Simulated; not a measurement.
# HfPd2: scans of the energy surface

The task, for HfPd2: relax the cell, break the symmetry and see whether a relaxation comes back and disturb the structure and relax it again.

Program: an electronic-structure code. Level of theory: DFT PBEsol, scalar-relativistic, plane waves, PAW. These are calculated values, not measurements.

## Step 1: The system as given

The structure is tetragonal, space group I4/mmm (No. 139). Conventional cell: a = 3.399 Å, b = 3.399 Å, c = 8.714 Å, α = 90.00°, β = 90.00°, γ = 90.00°. Around Hf (site symmetry 4/mmm) lie 10 Pd at 2.78 to 2.95 Å. Around Pd (site symmetry 4mm) lie 5 Hf at 2.78 to 2.95 Å and 5 Pd at 2.81 to 2.86 Å.

Coordinates:

```cif
data_structure
_symmetry_space_group_name_H-M 'I4/mmm'
_symmetry_Int_Tables_number 139
_cell_length_a 3.3993
_cell_length_b 3.3993
_cell_length_c 8.7142
_cell_angle_alpha 90.000
_cell_angle_beta 90.000
_cell_angle_gamma 90.000
_cell_volume 100.69
loop_
_atom_site_label
_atom_site_type_symbol
_atom_site_symmetry_multiplicity
_atom_site_Wyckoff_symbol
_atom_site_fract_x
_atom_site_fract_y
_atom_site_fract_z
_atom_site_occupancy
Hf1 Hf 2 a 0.00000 0.00000 0.00000 1
Pd1 Pd 4 e 0.00000 0.00000 0.33903 1
```

The structure comes from the Materials Project (structure only).

## Step 2: Quick check of gap, pressure and forces

input.yaml

```yaml
crystal:
  lattice:
    - [-1.69962767, 1.69962767, 4.35708719]
    - [1.69962767, -1.69962767, 4.35708719]
    - [1.69962767, 1.69962767, -4.35708719]
  atoms:
    - { symbol: Hf, position: [0.0, 0.0, 0.0] }
    - { symbol: Pd, position: [0.33902774, 0.33902774, 0.0] }
    - { symbol: Pd, position: [0.66097226, 0.66097226, 0.0] }
basis:
  ecutwfc: 420
kpoints:
  mp_grid: { grid: [8, 8, 8] }
hamiltonian:
  xc: pbesol
scf:
  occupations: { method: gaussian, width: 0.1 }
output:
  forces: true
  stress: true
  eigenvalues: true
```

Launch:

```sh
$ dft run input.yaml --threads 1 --pin off --max-ram 2560MiB --backend cpu --events-out ev --progress --plain --runs-dir out
```

Log, shortened:

```text
[...]
SCF converged after 7 iterations
Free energy (F): -29413.739011 eV
[...]
E sigma→0 (E₀):  -29413.733706 eV
Entropy (-TS):   -0.010610 eV (-3.537 meV/atom)
Fermi energy:    20.525459 eV
[...]
--- Forces (eV/Å), atoms counted from 1 ---
  atom   1  Hf     0.00000000     0.00000000     0.00000000
  atom   2  Pd     0.00000000    -0.00000000    -0.03668947
  atom   3  Pd    -0.00000000     0.00000000     0.03668947
[...]
--- Stress (GPa, compression-positive) ---
       -3.025791       0.000000       0.000000
        0.000000      -3.025791      -0.000000
        0.000000       0.000000      -3.146257
  P = ⅓ Tr σ = -3.0659 GPa (-30.659 kbar)
--- Band table (eV; the first three rows and the last of 59) ---
[...]
```

Run time: 10 s. Hardware: 1 thread of Intel Xeon at 2.50GHz (Skylake/Cascade Lake), shared host; peak memory 0.41 GiB.

Read-out: pressure -3.1 GPa, largest force 0.04 eV/Å, gap on this mesh none (metal). The gap decides the next run's mesh: 18×18×18 points.

(Continued in part 2 of 3.)
